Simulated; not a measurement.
**Ge₂H+ (quintet): correlated methods under varied settings**

What do other methods and options give for Ge₂H+ (quintet) at this geometry, and how long do they take?

Method: the settings change from run to run; program: unnamed code, Gaussian basis.

23 further runs of the same task are left out: 10 that didn't finish, 13 set aside as unsound or not needed.

**1. The system**

The geometry is a PBE0/def2-TZVP stationary point (not a proven minimum) of the parent state, kept for this charge and spin. No spin-orbit coupling is included. The filled d shell of Ge may be among the frozen orbitals whatever the setting's name suggests; the logs give the count.

3 atoms, charge 1, spin multiplicity 5.

Atoms are counted from 1 here; the program's logs count them from 0.

Bond lengths: Ge1–Ge2 2.463 Å, Ge1–H3 1.593 Å. Angles: Ge2–Ge1–H3 107.0°.

**2. CCSD on UHF/cc-pVDZ**

in.yaml reads:

```yaml
crystal:
  periodic: [false, false, false]
  atoms:
    - {symbol: Ge, position_ang: [0.000000, -0.042268, 1.219169]}
    - {symbol: Ge, position_ang: [0.000000, 0.021899, -1.243104]}
    - {symbol: H, position_ang: [0.000000, 1.467966, 1.724950]}
basis:
  gaussian: {orbitals: cc-pVDZ}
total_charge: 1
magnetization: {spin_polarized: true, initial_magnetization: 4}
hamiltonian: {pseudopotentials: {relativity: none}}
correlation: {method: ccsd, electrons: outside_noble_gas}
accuracy: high
```

Command:

```sh
> dft run in.yaml --threads 1 --pin off --events-out ev --progress --plain --max-ram 2393MiB
```

Standard output, cut to the lines that bear on the results:

```text
Functional definition: HF
  name "HF"
  cite "Fock, Z. Phys. 61, 126 (1930) doi:10.1007/BF01340294"
  parent pbe
[...]
1170 factors; integrals over basis functions are off by at most 4.5e-9 eV
[...]
mean field -112951.37151537 eV, -4150.8863420005 hartree, gradient 1.9e-8 eV, S^2 6.025881; 8 other end points of the search recorded, 0 dependent functions left out
determinant -112951.37151537 eV, -4150.8863420005 hartree, with singles and doubles -112954.76516183 eV, -4151.0110562075 hartree
determinant -112950.67028383 eV, -4150.8605722168 hartree, with singles and doubles -112953.88076801 eV, -4150.9785553341 hartree
determinant -112948.86024562 eV, -4150.7940545392 hartree, with singles and doubles -112951.97563993 eV, -4150.9085431684 hartree
determinant -112948.41269814 eV, -4150.7776074727 hartree, with singles and doubles -112952.08146910 eV, -4150.9124323187 hartree
28 core orbitals not correlated: weight in the atoms' cores, before any rotation towards them, 1.000 or more for the frozen orbitals, at most 0.000 for the correlated occupied ones
reference -112951.37151537 eV, -4150.8863420005 hartree; 6, 2 occupied and 25, 29 virtual orbitals, 1170 factors
second order -2.56151804 eV of doubles, -0.00000000 eV of singles
cycle   1  -3.39307941 eV  change    5.7e-4 eV  update   1.4e-3
[...]
cycle  21  -3.39288485 eV  change   1.8e-11 eV  update  4.3e-10
Total energy: -112954.76440022 eV, -4151.0110282188 hartree
```

It took 8.5 s on 1 thread of Arm Neoverse V2, shared host.

From the report: ⟨S²⟩ of the determinant 6.026 (pure quintet: 6.00); correlation -3.3929 eV; T1 0.035; largest double amplitude 0.07.

**3. MP2 on UHF/cc-pVDZ**

in.yaml, as its differences from that of step 2:

```diff
@@ -10,4 +10,4 @@
 magnetization: {spin_polarized: true, initial_magnetization: 4}
-hamiltonian: {pseudopotentials: {relativity: none}}
-correlation: {method: ccsd, electrons: outside_noble_gas}
+correlation: {method: mp2, electrons: valence}
 accuracy: high
+output: {forces: true}
```

The command is unchanged.

Standard output, cut to the lines that bear on the results:

```text
Functional definition: HF
  name "HF"
  cite "Fock, Z. Phys. 61, 126 (1930) doi:10.1007/BF01340294"
  parent pbe
[...]
1170 factors; integrals over basis functions are off by at most 4.5e-9 eV
[...]
mean field -112951.37151537 eV, -4150.8863420005 hartree, gradient 1.9e-8 eV, S^2 6.025881; 6 other end points of the search recorded, 0 dependent functions left out
18 core orbitals not correlated: weight in the atoms' cores, before any rotation towards them, 1.000 or more for the frozen orbitals, at most 0.000 for the correlated occupied ones
reference -112951.37151537 eV, -4150.8863420005 hartree; 16, 12 occupied and 25, 29 virtual orbitals, 1170 factors
second order -3.46474399 eV of doubles, -0.00000000 eV of singles
[...]
Total energy: -112954.83625936 eV, -4151.0136689936 hartree
Atom 0 at     0.000000    -0.042268     1.219169 Å, force    -0.000000     0.220381    -0.051756 eV/Å
Atom 1 at     0.000000     0.021899    -1.243104 Å, force     0.000000    -0.055313     0.017603 eV/Å
Atom 2 at     0.000000     1.467966     1.724950 Å, force    -0.000000    -0.165068     0.034153 eV/Å
Dipole moment:    -0.000000     0.092662     0.143325 e Å
```

Run time: 8 s. Hardware: 1 thread of Arm Neoverse V2, shared host.

From the report: ⟨S²⟩ of the determinant 6.026 (pure quintet: 6.00).

**4. CCSD/def2-SVP**

in.yaml reads:

```yaml
crystal:
  periodic: [false, false, false]
  atoms:
    - {symbol: Ge, position_ang: [0.000000, -0.042268, 1.219169]}
    - {symbol: Ge, position_ang: [0.000000, 0.021899, -1.243104]}
    - {symbol: H, position_ang: [0.000000, 1.467966, 1.724950]}
basis:
  gaussian: {orbitals: def2-SVP}
total_charge: 1
magnetization: {spin_polarized: false, initial_magnetization: 4}
hamiltonian: {xc: {name: PBE0}}
correlation: {method: ccsd, electrons: outside_noble_gas, diis_vectors: 4}
output: {forces: true}
```

The command is unchanged.

Standard output, cut to the lines that bear on the results:

```text
Functional definition: PBE0
  name "PBE0"
  cite "Adamo & Barone, J. Chem. Phys. 110, 6158 (1999) doi:10.1063/1.478522"
  cite "Perdew, Burke & Ernzerhof, Phys. Rev. Lett. 77, 3865 (1996) doi:10.1103/PhysRevLett.77.3865"
  parent pbe
[...]
683 factors; integrals over basis functions are off by at most 1.4e-3 eV
[...]
mean field -113012.12141754 eV, -4153.1188597276 hartree, gradient 5.2e-6 eV, S^2 6.000000; 2 other end points of the search recorded, 0 dependent functions left out
[...]
28 core orbitals not correlated: weight in the atoms' cores, before any rotation towards them, 0.999 or more for the frozen orbitals, at most 0.000 for the correlated occupied ones
reference -112937.93524724 eV, -4150.3925682542 hartree; 6, 2 occupied and 35, 39 virtual orbitals, 683 factors
second order -2.97940714 eV of doubles, -0.25413248 eV of singles
cycle   1  -3.68304210 eV  change   -4.5e-1 eV  update   6.1e-2
[...]
cycle  17  -3.86215712 eV  change    3.4e-8 eV  update   2.7e-7
[...]
Total energy: -112941.79740437 eV, -4150.5344999106 hartree
Atom 0 at     0.000000    -0.042268     1.219169 Å, force    -0.000000     0.047140     0.286594 eV/Å
Atom 1 at     0.000000     0.021899    -1.243104 Å, force     0.000000    -0.051390    -0.388303 eV/Å
Atom 2 at     0.000000     1.467966     1.724950 Å, force     0.000000     0.004250     0.101708 eV/Å
Dipole moment:    -0.000000     0.089199     0.125113 e Å
```

Run time: 11 s. Hardware: 1 thread of Arm Neoverse V2, shared host.

From the report: correlation -3.8622 eV; T1 0.027; largest double amplitude 0.07. The orbitals are Kohn-Sham ones, so correlation energy and T1 don't compare with those on Hartree-Fock orbitals.

**5. CCSD/cc-pVDZ**

in.yaml reads:

```yaml
crystal:
  periodic: [false, false, false]
  atoms:
    - {symbol: Ge, position_ang: [0.000000, -0.042268, 1.219169]}
    - {symbol: Ge, position_ang: [0.000000, 0.021899, -1.243104]}
    - {symbol: H, position_ang: [0.000000, 1.467966, 1.724950]}
basis:
  gaussian: {orbitals: cc-pVDZ}
total_charge: 1
magnetization: {spin_polarized: true, initial_magnetization: 4}
hamiltonian: {xc: {name: B3LYP}, pseudopotentials: {relativity: scalar}}
correlation: {method: ccsd, electrons: outside_noble_gas}
accuracy: high
output: {forces: true}
```

Same command.

Standard output, cut to the lines that bear on the results:

```text
Functional definition: B3LYP
  name "B3LYP"
  cite "Stephens, Devlin, Chabalowski & Frisch, J. Phys. Chem. 98, 11623 (1994) doi:10.1021/j100096a001"
  cite "Becke, Phys. Rev. A 38, 3098 (1988) doi:10.1103/PhysRevA.38.3098"
  cite "Lee, Yang & Parr, Phys. Rev. B 37, 785 (1988) doi:10.1103/PhysRevB.37.785"
  cite "Vosko, Wilk & Nusair, Can. J. Phys. 58, 1200 (1980) doi:10.1139/p80-159"
[...]
1174 factors; integrals over basis functions are off by at most 4.5e-9 eV
[...]
mean field -113972.89205522 eV, -4188.4265294286 hartree, gradient 3.4e-8 eV, S^2 6.005301; 2 other end points of the search recorded, 0 dependent functions left out
28 core orbitals not correlated: weight in the atoms' cores, before any rotation towards them, 0.999 or more for the frozen orbitals, at most 0.000 for the correlated occupied ones
reference -113882.15472214 eV, -4185.0919939418 hartree; 6, 2 occupied and 25, 29 virtual orbitals, 1174 factors
second order -2.87343439 eV of doubles, -0.21271228 eV of singles
cycle   1  -3.55757009 eV  change   -4.7e-1 eV  update   6.5e-2
[...]
cycle  25  -3.75923198 eV  change  -3.9e-10 eV  update  7.4e-10
[...]
Total energy: -113885.91395413 eV, -4185.2301431691 hartree
Relativity: scalar
Atom 0 at     0.000000    -0.042268     1.219169 Å, force    -0.000000    -0.102278     0.302789 eV/Å
Atom 1 at     0.000000     0.021899    -1.243104 Å, force    -0.000000    -0.027758    -0.408971 eV/Å
Atom 2 at     0.000000     1.467966     1.724950 Å, force     0.000000     0.130035     0.106182 eV/Å
Dipole moment:    -0.000000     0.103487     0.137501 e Å
```

Run time: 22 s. Hardware: 1 thread of Arm Neoverse V2, shared host.

From the report: ⟨S²⟩ of the determinant 6.005 (pure quintet: 6.00); correlation -3.7592 eV; T1 0.031; largest double amplitude 0.07. The orbitals are Kohn-Sham ones, so correlation energy and T1 don't compare with those on Hartree-Fock orbitals.

**6. The runs in one table**

| level | correlated | functions | energy (eV) | time |
| --- | --- | --- | --- | --- |
| CCSD on UHF/cc-pVDZ | outside noble gas | 59 | -112954.7644 | 8.5 s |
| MP2 on UHF/cc-pVDZ | valence | 59 | -112954.8363 | 8 s |
| CCSD/def2-SVP (on PBE0 orbitals) | outside noble gas | 69 | -112941.7974 | 11 s |
| CCSD/cc-pVDZ (on B3LYP orbitals, relativity set) | outside noble gas | 59 | -113885.9140 | 22 s |

**7. What came out**

```
quantity                                                   value
    runs                                                       4
quickest                                 MP2 on UHF/cc-pVDZ, 8 s
 slowest  CCSD/cc-pVDZ (on B3LYP orbitals, relativity set), 22 s
```

**Reading.** Total energies in different bases, with other cores or another treatment of relativity can't be set against each other. CCSD/cc-pVDZ (on B3LYP orbitals, relativity set) took 3 times as long as MP2 on UHF/cc-pVDZ; the jobs differ in more than the method.
